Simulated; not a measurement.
# F on a Ta(110) slab cut from the Im-3m phase: a line through an energy map

How does the energy of F on a Ta(110) slab cut from the Im-3m phase (3 atoms of substrate and one adsorbate in a 1 × 1 cell) vary with height of F4 above the plane of Ta3, at position of F4 along the second surface vector, from above Ta3 = 1.88 Å?

Computed with an electronic-structure code (DFT LDA, scalar-relativistic, plane waves, PAW, unless a step's input says otherwise).

7 further runs of the same task are left out: 1 that didn't finish, 6 set aside as unsound or not needed. Runs told in other sessions of the task aren't counted.

**1. The starting structure**

Symmetry: P1, No. 1, triclinic system. The conventional cell has a = 2.817 Å, b = 2.817 Å, c = 21.444 Å, α = 90.00°, β = 90.00°, γ = 109.47°. Ta (site symmetry 1) has 6 Ta at 2.75 to 2.82 Å in its first shell of neighbours. Ta (site symmetry 1) is surrounded by 8 Ta at 2.75 to 2.82 Å. Around Ta (site symmetry 1) lie 1 F at 1.95 Å. F (site symmetry 1) is surrounded by 1 Ta at 1.95 Å.

Structure file:

```
CELL_PARAMETERS angstrom
2.81705 0.00000 0.00000
-0.93902 2.65594 0.00000
0.00000 0.00000 21.44442
ATOMIC_POSITIONS crystal
Ta 0.50000 0.50000 0.18653
Ta 0.00000 0.00000 0.29016
Ta 0.50000 0.50000 0.39378
F 0.50000 0.16667 0.47352
```

This is the geometry of the first run shown, built on a cell relaxed beforehand with the same method.

**2. What is varied**

Atoms count from 1 in the order of the input.

F is moved along a line over the surface and along the normal, above a rigid substrate.

First coordinate, position of F4 along the second surface vector, from above Ta3: 6 values from 0.00 to 2.35 Å, periodic. Second coordinate, height of F4 above the plane of Ta3: 7 values from 1.35 to 4.03 Å.

Nothing else is relaxed. Points are written as (first, second).

**3. Point (1.88 Å, 1.71 Å)**

The cell repeats along c, and a dipole correction in the vacuum removes the field between the copies.

input.yaml

```yaml
crystal:
  lattice:
    - [2.8170508358, 0.0, 0.0]
    - [-0.9390169453, 2.6559409986, 0.0]
    - [0.0, 0.0, 21.4444204446]
  atoms:
    - { symbol: Ta, position: [0.5, 0.5, 0.1865287062] }
    - { symbol: Ta, position: [0.0, 0.0, 0.2901575819] }
    - { symbol: Ta, position: [0.5, 0.5, 0.393781705] }
    - { symbol: F, position: [0.5, 1.1666666667, 0.4735227268], spin: 1.0 }
basis:
  ecutwfc: 420
kpoints:
  mp_grid: { grid: [10, 10, 1] }
hamiltonian:
  xc: lda
  pseudopotentials: { kind: paw, paw: { folder: soft_1 } }
scf:
  occupations: { method: gaussian, width: 0.1 }
output:
  forces: true
  eigenvalues: true
  populations: true
magnetization:
  spin_polarized: true
efield:
  axis: 3
  dipole_correction: true
  ramp_width: 0.04
```

The run is started by

```console
$ dft run input.yaml --threads 1 --pin off --max-ram 3072MiB --backend cpu --events-out ev --progress --plain --runs-dir out
```

Log, shortened:

```text
Warning: <dir> the record states the generating functional pbe (its physics header spells it `PBE`), which answers neither for hamiltonian.xc's functional nor for the lda family's — results may be inconsistent (PPs are generated against a specific XC)
[...]
Warning: RAYON_NUM_THREADS=1 ignored (pool sized by the plan → 1); use --threads N
[...]
Pseudopotentials: kind: paw
Pseudopotential: Ta, paw, valence charge 13, recommended cutoff 420 eV (normal), <dir>
Pseudopotential: F, paw, valence charge 7, recommended cutoff 420 eV (normal), <dir>
Functional definition: SPW92
[...]
Crystal: 4 atoms, lattice volume = 160.445 Å³
Basis set: ecut = 420 eV, 3149 PW (Γ)
Bands: 29, of which v1, the nominal top of the filled ones, is band 23 counted from 1 (22 counted from 0)
Symmetry: 1 space group operations
k-points: 52 of 100 (time reversal used)
[...]
Starting moments: Σ|m| = 1 μB on 1 of 4 sites
[...]
SCF iter   1: F=—  HF=-29844.477608 eV  |F-HF|=—  |Δ(HF+E_count)|=         —  Δρ=3.82e-2 (↑3.01e-2 ↓3.82e-2)  dr2=2.06e1  dr2_m=1.07e0  M=0.012 μB ∫|m|=0.136 μB  β_m=0.30  ethr=3.10e-3  p=0.000 e·Å  D=5.20e-7 V/Å  ΔV_dip=-0.00 eV  dr2_dipole=7.51e-1  V_vac-E_F(+/−)=7.90/7.90 eV  ⟨swp⟩=8.0 [...]
spin=Collinear: LDOS preconditioning applied to the charge; magnetization (m = ρ↑ − ρ↓) channel mixes plain (no charge-response kernel on spin).
[...]
density mixer auto → msr1: a metal under ldos (density of states about μ 1.37 of a free-electron gas's, 14 screened modes)
[...]
SCF iter  13: F=-29842.760147 eV  HF=-29842.760147 eV  |F-HF|=1.82e-11  |Δ(HF+E_count)|=  1.56e-10  Δρ=4.88e-8 (↑3.85e-8 ↓4.88e-8)  dr2=1.20e-11  dr2_m=6.25e-13  M=-0.000 μB ∫|m|=0.000 μB  ethr=1.00e-12  p=-0.071 e·Å  D=-7.96e-2 V/Å  ΔV_dip=1.71 eV  dr2_dipole=5.32e-13  [...]
WARN: the starting moments were not kept: the SCF closed with an absolute magnetisation of 1.9e-6 μB, where they sum to 1 μB in size (1 site). That is at most 0.1 of that sum. Measured as dr2_m measures the in/out step, that magnetisation stands 2.5e-13 eV from none, at or under the [...]
SCF converged after 13 iterations
an eigenvalue changed by more than its tolerance at an iteration that met the thresholds in force, so the SCF went on 1 time: the last check found none over its tolerance
Magnetization: -0.0000 μB (23.0000 up, 23.0000 down)
Absolute magnetization: 0.0000 μB (∫|ρ↑−ρ↓|, with the PAW one-centre terms)
Spin contamination: 0.0000 ħ² per cell (⟨S²⟩ above its minimum at these occupations)
Per-site moments (μB) at R_I (Å): [(-5.169979579725504e-7, 1.1359641288399693), (-3.508505055750953e-7, 1.1359302037903518), (-1.308910601374026e-7, 0.8047295467426279), (1.767177722157264e-8, 0.8047295467426279)]
Free energy (F): -29842.760147 eV
[...]
E sigma→0 (E₀):  -29842.751340 eV
Entropy (-TS):   -0.017616 eV (-4.404 meV/atom)
Fermi energy:    2.907473 eV
Dipole field:    D = -0.079578 V/Å  (p = -0.070560 e·Å, saw-weighted, corrected)
Work function:   Φ+ = 6.7252 eV   Φ− = 5.0187 eV
Levels:          The Fermi level and band energies are counted from a zero that moves with the ramp; work functions are not
[...]
--- Forces (eV/Å), atoms counted from 1 ---
  atom   1  Ta    -0.04388892    -0.05005064     0.06029842
  atom   2  Ta     0.02571935     0.27939383    -0.50333506
  atom   3  Ta    -0.07300447     0.29861660     1.19584012
  atom   4  F      0.09116892    -0.52797139    -0.75216158
[...]
--- Band table (eV; the first three rows and the last of 104) ---
[...]
--- Löwdin populations: 4 sites ---
  site symbol       q [e]    m [muB]
     0     Ta     12.9820    -0.0000
     1     Ta     12.9018    -0.0000
     2     Ta     12.4818    -0.0000
     3      F      7.3783    -0.0000
  spilling = 0.005565 (of n_electrons = 46.000000)
```

Run time: 86 s. Hardware: 1 thread of Arm Neoverse V1, shared host; peak memory 0.57 GiB.

This gives work function 6.73 eV (top face), 5.02 eV (bottom face); dipole along +c -0.071 e·Å per cell.

**4. Point (1.88 Å, 2.07 Å)**

Changes to input.yaml since step 3:

```diff
@@ -9,3 +9,3 @@
     - { symbol: Ta, position: [0.5, 0.5, 0.393781705] }
-    - { symbol: F, position: [0.5, 1.1666666667, 0.4735227268], spin: 1.0 }
+    - { symbol: F, position: [0.5, 1.1666666667, 0.4903103104], spin: 1.0 }
 basis:
```

The run is started by

```console
$ dft run input.yaml --threads 1 --pin off --max-ram 3072MiB --backend cpu --events-out ev --progress --plain --runs-dir out
```

Log, shortened:

```text
Warning: <dir> the record states the generating functional pbe (its physics header spells it `PBE`), which answers neither for hamiltonian.xc's functional nor for the lda family's — results may be inconsistent (PPs are generated against a specific XC)
[...]
Warning: RAYON_NUM_THREADS=1 ignored (pool sized by the plan → 1); use --threads N
[...]
[... 4 set-up lines as earlier in the session ...]
[...]
Crystal: 4 atoms, lattice volume = 160.445 Å³
Basis set: ecut = 420 eV, 3149 PW (Γ)
Bands: 29, of which v1, the nominal top of the filled ones, is band 23 counted from 1 (22 counted from 0)
[... 1 set-up line as earlier in the session ...]
k-points: 52 of 100 (time reversal used)
[...]
Starting moments: Σ|m| = 1 μB on 1 of 4 sites
[...]
WARN: the starting moments were not kept: the SCF closed with an absolute magnetisation of 5.1e-6 μB, where they sum to 1 μB in size (1 site). That is at most 0.1 of that sum. Measured as dr2_m measures the in/out step, that magnetisation stands 1.6e-12 eV from none, at or under the [...]
Absolute magnetization: 0.0000 μB (∫|ρ↑−ρ↓|, with the PAW one-centre terms)
Spin contamination: 0.0000 ħ² per cell (⟨S²⟩ above its minimum at these occupations)
Per-site moments (μB) at R_I (Å): [(-1.2466564940903547e-6, 1.1359641288399693), (-8.104178939669093e-7, 1.1359302037903518), (-6.4665049540708e-7, 0.9376237352246971), (1.8312496728964067e-8, 0.9376237352246971)]
Free energy (F): -29841.658821 eV
[...]
E sigma→0 (E₀):  -29841.649213 eV
Entropy (-TS):   -0.019215 eV (-4.804 meV/atom)
Fermi energy:    1.880566 eV
Dipole field:    D = -0.203704 V/Å  (p = -0.180620 e·Å, saw-weighted, corrected)
Work function:   Φ+ = 9.3959 eV   Φ− = 5.0276 eV
Levels:          The Fermi level and band energies are counted from a zero that moves with the ramp; work functions are not
[...]
--- Forces (eV/Å), atoms counted from 1 ---
  atom   1  Ta    -0.02164242    -0.02511804     0.04236692
  atom   2  Ta    -0.00328525     0.13257120    -0.41404945
  atom   3  Ta     0.15743525    -0.51355134     4.74357547
  atom   4  F     -0.13252116     0.40605552    -4.37244278
[...]
--- Band table (eV; the first three rows and the last of 104) ---
[...]
--- Löwdin populations: 4 sites ---
  site symbol       q [e]    m [muB]
     0     Ta     12.9823    -0.0000
     1     Ta     12.8946    -0.0000
     2     Ta     12.4885    -0.0000
     3      F      7.3772    -0.0000
  spilling = 0.005596 (of n_electrons = 46.000000)
```

It took 82 s on 1 thread of Arm Neoverse V1, shared host; peak memory 0.57 GiB.

From the log: work function 9.40 eV (top face), 5.03 eV (bottom face); dipole along +c -0.181 e·Å per cell.

**5. The run at (1.88 Å, 2.43 Å)**

Changes to input.yaml since step 4:

```diff
@@ -9,3 +9,3 @@
     - { symbol: Ta, position: [0.5, 0.5, 0.393781705] }
-    - { symbol: F, position: [0.5, 1.1666666667, 0.4903103104], spin: 1.0 }
+    - { symbol: F, position: [0.5, 1.1666666667, 0.507097894], spin: 1.0 }
 basis:
```

The run is started by

```console
$ dft run input.yaml --threads 1 --pin off --max-ram 3072MiB --backend cpu --events-out ev --progress --plain --runs-dir out
```

Log, shortened:

```text
[...]
WARN: the starting moments were not kept: the SCF closed with an absolute magnetisation of 4.9e-6 μB, where they sum to 1 μB in size (1 site). That is at most 0.1 of that sum. Measured as dr2_m measures the in/out step, that magnetisation stands 1.6e-11 eV from none, at or under the [...]
SCF converged after 16 iterations
an eigenvalue changed by more than its tolerance at an iteration that met the thresholds in force, so the SCF went on 1 time: the last check found none over its tolerance
Magnetization: 0.0000 μB (23.0000 up, 23.0000 down)
Absolute magnetization: 0.0000 μB (∫|ρ↑−ρ↓|, with the PAW one-centre terms)
Spin contamination: 0.0000 ħ² per cell (⟨S²⟩ above its minimum at these occupations)
Per-site moments (μB) at R_I (Å): [(5.390046010291167e-7, 1.1359641288399693), (3.2497584241766215e-7, 1.1359302037903518), (2.3196119302615562e-7, 1.0746122065888866), (2.6657014191766618e-6, 1.0746122065888866)]
Free energy (F): -29840.053431 eV
[...]
E sigma→0 (E₀):  -29840.042044 eV
Entropy (-TS):   -0.022775 eV (-5.694 meV/atom)
Fermi energy:    1.377842 eV
Dipole field:    D = -0.265501 V/Å  (p = -0.235414 e·Å, saw-weighted, corrected)
Work function:   Φ+ = 10.7160 eV   Φ− = 5.0225 eV
Levels:          The Fermi level and band energies are counted from a zero that moves with the ramp; work functions are not
[...]
--- Forces (eV/Å), atoms counted from 1 ---
  atom   1  Ta    -0.00882261    -0.01324913     0.02359383
  atom   2  Ta    -0.01338045     0.06231151    -0.29956412
  atom   3  Ta     0.09276830    -0.34522100     4.42585527
  atom   4  F     -0.07056557     0.29615724    -4.14960943
[...]
--- Band table (eV; the first three rows and the last of 104) ---
[...]
--- Löwdin populations: 4 sites ---
  site symbol       q [e]    m [muB]
     0     Ta     12.9813     0.0000
     1     Ta     12.8816     0.0000
     2     Ta     12.5629     0.0000
     3      F      7.3225     0.0000
  spilling = 0.005469 (of n_electrons = 46.000000)
```

It took 97 s on 1 thread of Arm Neoverse V1, shared host; peak memory 0.57 GiB.

From the log: work function 10.72 eV (top face), 5.02 eV (bottom face); dipole along +c -0.235 e·Å per cell.

**6. Point (1.88 Å, 2.83 Å)**

Changes to input.yaml since step 5:

```diff
@@ -9,3 +9,3 @@
     - { symbol: Ta, position: [0.5, 0.5, 0.393781705] }
-    - { symbol: F, position: [0.5, 1.1666666667, 0.507097894], spin: 1.0 }
+    - { symbol: F, position: [0.5, 1.1666666667, 0.5257507646], spin: 1.0 }
 basis:
```

The run is started by

```console
$ dft run input.yaml --threads 1 --pin off --max-ram 3072MiB --backend cpu --events-out ev --progress --plain --runs-dir out
```

Log, shortened:

```text
Warning: <dir> the record states the generating functional pbe (its physics header spells it `PBE`), which answers neither for hamiltonian.xc's functional nor for the lda family's — results may be inconsistent (PPs are generated against a specific XC)
[...]
Warning: RAYON_NUM_THREADS=1 ignored (pool sized by the plan → 1); use --threads N
[...]
[... 4 set-up lines as earlier in the session ...]
[...]
Crystal: 4 atoms, lattice volume = 160.445 Å³
Basis set: ecut = 420 eV, 3149 PW (Γ)
Bands: 29, of which v1, the nominal top of the filled ones, is band 23 counted from 1 (22 counted from 0)
[... 1 set-up line as earlier in the session ...]
k-points: 52 of 100 (time reversal used)
[...]
Starting moments: Σ|m| = 1 μB on 1 of 4 sites
[...]
Per-site moments (μB) at R_I (Å): [(-0.003258978164900122, 1.1359641288399693), (-0.0006190468123552194, 1.1359302037903518), (0.010928006188762529, 1.1359302037903518), (0.4868987538862696, 1.1620334697675)]
Free energy (F): -29838.791343 eV
[...]
E sigma→0 (E₀):  -29838.777939 eV
Entropy (-TS):   -0.026809 eV (-6.702 meV/atom)
Fermi energy:    1.437668 eV
Dipole field:    D = -0.265629 V/Å  (p = -0.235527 e·Å, saw-weighted, corrected)
Work function:   Φ+ = 10.6877 eV   Φ− = 4.9913 eV
Levels:          The Fermi level and band energies are counted from a zero that moves with the ramp; work functions are not
[...]
--- Forces (eV/Å), atoms counted from 1 ---
  atom   1  Ta    -0.00362248    -0.00313836     0.01464404
  atom   2  Ta    -0.00710880     0.03200493    -0.18013546
  atom   3  Ta     0.02806038    -0.14095003     2.44677257
  atom   4  F     -0.01733364     0.11205293    -2.28204483
[...]
--- Band table (eV; the first three rows and the last of 104) ---
[...]
--- Löwdin populations: 4 sites ---
  site symbol       q [e]    m [muB]
     0     Ta     12.9816    -0.0051
     1     Ta     12.8524    -0.0047
     2     Ta     12.6799     0.0033
     3      F      7.2517     0.4887
  spilling = 0.005094 (of n_electrons = 46.000000)
```

Run time: 2.1 min. Hardware: 1 thread of Arm Neoverse V1, shared host; peak memory 0.58 GiB.

From the log: work function 10.69 eV (top face), 4.99 eV (bottom face); dipole along +c -0.236 e·Å per cell.

**7. The run at (1.88 Å, 3.33 Å)**

Changes to input.yaml since step 6:

```diff
@@ -9,3 +9,3 @@
     - { symbol: Ta, position: [0.5, 0.5, 0.393781705] }
-    - { symbol: F, position: [0.5, 1.1666666667, 0.5257507646], spin: 1.0 }
+    - { symbol: F, position: [0.5, 1.1666666667, 0.5490668528], spin: 1.0 }
 basis:
```

The run is started by

```console
$ dft run input.yaml --threads 1 --pin off --max-ram 3072MiB --backend cpu --events-out ev --progress --plain --runs-dir out
```

Log, shortened:

```text
Warning: <dir> the record states the generating functional pbe (its physics header spells it `PBE`), which answers neither for hamiltonian.xc's functional nor for the lda family's — results may be inconsistent (PPs are generated against a specific XC)
[...]
Warning: RAYON_NUM_THREADS=1 ignored (pool sized by the plan → 1); use --threads N
[...]
[... 4 set-up lines as earlier in the session ...]
[...]
Crystal: 4 atoms, lattice volume = 160.445 Å³
Basis set: ecut = 420 eV, 3149 PW (Γ)
Bands: 29, of which v1, the nominal top of the filled ones, is band 23 counted from 1 (22 counted from 0)
[... 1 set-up line as earlier in the session ...]
k-points: 52 of 100 (time reversal used)
[...]
Starting moments: Σ|m| = 1 μB on 1 of 4 sites
[...]
Per-site moments (μB) at R_I (Å): [(-0.0026425257749673053, 1.1359641288399693), (-0.0019471955942018068, 1.1359302037903518), (0.019037676881999893, 1.1359302037903518), (0.7203215331265193, 1.1620334697675)]
Free energy (F): -29837.998786 eV
[...]
E sigma→0 (E₀):  -29837.986774 eV
Entropy (-TS):   -0.024024 eV (-6.006 meV/atom)
Fermi energy:    1.437291 eV
Dipole field:    D = -0.270061 V/Å  (p = -0.239457 e·Å, saw-weighted, corrected)
Work function:   Φ+ = 10.7720 eV   Φ− = 4.9807 eV
Levels:          The Fermi level and band energies are counted from a zero that moves with the ramp; work functions are not
[...]
--- Forces (eV/Å), atoms counted from 1 ---
  atom   1  Ta    -0.00095079    -0.00079131     0.01372022
  atom   2  Ta    -0.00302628     0.01185156    -0.09241559
  atom   3  Ta     0.00646344    -0.04517430     1.14429183
  atom   4  F     -0.00248769     0.03411979    -1.06510118
[...]
--- Band table (eV; the first three rows and the last of 104) ---
[...]
--- Löwdin populations: 4 sites ---
  site symbol       q [e]    m [muB]
     0     Ta     12.9814    -0.0050
     1     Ta     12.8374    -0.0064
     2     Ta     12.7747     0.0217
     3      F      7.1860     0.7181
  spilling = 0.004794 (of n_electrons = 46.000000)
```

Wall time 1.8 min (1 thread of Arm Neoverse V1, shared host); peak memory 0.57 GiB.

Read from this run: work function 10.77 eV (top face), 4.98 eV (bottom face); dipole along +c -0.239 e·Å per cell.

[end of part 1 of 2]
